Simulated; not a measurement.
**Molecular dynamics of Y3CuGeS7**

Input file:

```yaml
crystal:
  lattice:
    - [10.090262, 0.0, 0.0]
    - [-5.045131, 8.738424, 0.0]
    - [0.0, 0.0, 5.941771]
  atoms:
    - { symbol: "Y", position: [0.776335, 0.642539, 0.251385] }
    - { symbol: "Y", position: [0.642539, 0.866204, 0.751385] }
    - { symbol: "Y", position: [0.133796, 0.776335, 0.751385] }
    - { symbol: "Y", position: [0.866204, 0.223665, 0.251385] }
    - { symbol: "Y", position: [0.223665, 0.357461, 0.751385] }
    - { symbol: "Y", position: [0.357461, 0.133796, 0.251385] }
    - { symbol: Cu, position: [0.0, 0.0, 0.693062] }
    - { symbol: Cu, position: [0.0, 0.0, 0.193062] }
    - { symbol: Ge, position: [0.3333333, 0.6666667, 0.332623] }
    - { symbol: Ge, position: [0.6666667, 0.3333333, 0.832623] }
    - { symbol: S, position: [0.577793, 0.097941, 0.994017] }
    - { symbol: S, position: [0.479852, 0.577793, 0.494017] }
    - { symbol: S, position: [0.159536, 0.259184, 0.215349] }
    - { symbol: S, position: [0.840464, 0.740816, 0.715349] }
    - { symbol: S, position: [0.520148, 0.422207, 0.994017] }
    - { symbol: S, position: [0.6666667, 0.3333333, 0.453663] }
    - { symbol: S, position: [0.900352, 0.159536, 0.715349] }
    - { symbol: S, position: [0.3333333, 0.6666667, 0.953663] }
    - { symbol: S, position: [0.097941, 0.520148, 0.494017] }
    - { symbol: S, position: [0.099648, 0.840464, 0.215349] }
    - { symbol: S, position: [0.259184, 0.099648, 0.715349] }
    - { symbol: S, position: [0.902059, 0.479852, 0.994017] }
    - { symbol: S, position: [0.740816, 0.900352, 0.215349] }
    - { symbol: S, position: [0.422207, 0.902059, 0.494017] }
basis:
  ecutwfc: 420.0
kpoints:
  mp_grid: { grid: [1, 1, 2] }
hamiltonian:
  xc: pbe
scf:
  occupations: { method: fermi_dirac, width: 0.05 }
  lower_state_search: "off"
md:
  timestep: 2
  n_steps: 160
  ensemble: nve
  temperature: 1800.0
  initial_velocities: maxwell_boltzmann
  seed: 697452
```

Launched with:

```bash
$ dft run input.yaml --threads 1 --pin off --max-ram 3072MiB --backend cpu --events-out ev --progress --plain --runs-dir out
```

It starts from an unrelaxed structure (largest force component 0.47 eV/Å).

Output, in part (step lines):

```
md step     0: t =     0.00 fs  T =  1800.0 K  F+E_penalty+E_count = -57595.51282713 eV  E_kin = 5.351364 eV  conserved = -57590.16146318 eV  (11 SCF iters)
md step     1: t =     2.00 fs  T =  1782.9 K  F+E_penalty+E_count = -57595.46166190 eV  E_kin = 5.300567 eV  conserved = -57590.16109445 eV  (9 SCF iters)
md step     2: t =     4.00 fs  T =  1742.5 K  F+E_penalty+E_count = -57595.34099153 eV  E_kin = 5.180372 eV  conserved = -57590.16061989 eV  (9 SCF iters)
md step     3: t =     6.00 fs  T =  1681.0 K  F+E_penalty+E_count = -57595.15777163 eV  E_kin = 4.997705 eV  conserved = -57590.16006688 eV  (10 SCF iters)
md step     4: t =     8.00 fs  T =  1601.4 K  F+E_penalty+E_count = -57594.92044076 eV  E_kin = 4.760990 eV  conserved = -57590.15945046 eV  (9 SCF iters)
md step     5: t =    10.00 fs  T =  1506.9 K  F+E_penalty+E_count = -57594.63863633 eV  E_kin = 4.479854 eV  conserved = -57590.15878267 eV  (4 SCF iters)
md step     6: t =    12.00 fs  T =  1400.9 K  F+E_penalty+E_count = -57594.32295206 eV  E_kin = 4.164872 eV  conserved = -57590.15807977 eV  (3 SCF iters)
md step     7: t =    14.00 fs  T =  1287.4 K  F+E_penalty+E_count = -57593.98466195 eV  E_kin = 3.827302 eV  conserved = -57590.15736007 eV  (4 SCF iters)
[... lines left out ...]
md step   160: t =   320.00 fs  T =   972.5 K  F+E_penalty+E_count = -57593.04731688 eV  E_kin = 2.891345 eV  conserved = -57590.15597234 eV  (9 SCF iters)
```

The steps, from the saved trajectory:

```csv
time (fs),T (K),potential energy less start (eV),conserved less start (meV/atom)
0.0,1800,0.000,0.00
10.0,1507,0.874,0.11
20.0,940,2.563,0.26
30.0,536,3.767,0.33
40.0,517,3.822,0.28
50.0,741,3.152,0.18
60.0,914,2.636,0.13
70.0,901,2.677,0.14
80.0,788,3.014,0.25
90.0,876,2.751,0.20
100.0,1025,2.305,0.10
110.0,959,2.504,0.20
120.0,860,2.800,0.21
130.0,816,2.931,0.25
140.0,904,2.669,0.23
150.0,1050,2.235,0.18
160.0,1110,2.056,0.16
170.0,1037,2.271,0.16
180.0,865,2.786,0.21
190.0,782,3.031,0.24
200.0,874,2.756,0.18
210.0,963,2.491,0.16
220.0,953,2.524,0.19
230.0,899,2.683,0.21
240.0,847,2.839,0.22
250.0,842,2.855,0.22
260.0,899,2.685,0.21
270.0,985,2.427,0.17
280.0,992,2.406,0.16
290.0,946,2.544,0.25
300.0,1042,2.257,0.16
310.0,1086,2.125,0.13
320.0,973,2.466,0.23
```

All steps were run. The conserved energy stayed within 0.33 meV per atom of its start (net change 0.23 meV per atom), so the integration is sound. The temperature averaged 0.52 of the 1800 K drawn at the start: a run that starts near a minimum puts about half its kinetic energy into the potential. A run of 0.32 ps of so small a system gives no equilibrium averages. Limits of this set-up: coarse k mesh.

Mean squared displacements from the first frame to the last, about the centre of mass: Y 0.06 Å², Cu 0.11 Å², Ge 0.05 Å², S 0.07 Å².

Last frame:

```xyz
24
Lattice="10.0903 0.0000 0.0000 -5.0451 8.7384 0.0000 0.0000 0.0000 5.9418" Properties=species:S:1:pos:R:3
Y 4.645 5.648 1.502
Y 1.948 7.570 4.573
Y -2.423 6.810 4.477
Y 7.344 2.013 1.600
Y 0.441 2.971 4.556
Y 2.808 0.915 1.225
Cu 0.189 0.016 3.718
Cu 0.090 0.073 1.004
Ge -0.005 5.959 2.234
Ge 5.117 3.001 4.978
S 5.278 0.777 6.019
S 1.929 4.978 3.097
S 0.110 2.174 1.337
S 5.026 6.547 3.992
S 3.263 3.691 6.107
S 4.841 2.963 2.746
S 8.154 1.387 4.052
S 0.034 6.083 5.828
S -1.440 4.641 3.170
S -3.309 7.453 0.979
S 2.114 0.821 4.389
S 6.805 4.154 5.837
S 2.995 7.770 0.981
S -0.154 7.849 3.203
```

Time of the run: 10 min on 1 thread of INTEL(R) XEON(R) PLATINUM 8581C CPU @ 2.30GHz (Emerald Rapids), with other jobs on the host, peak memory 1.1 GiB.
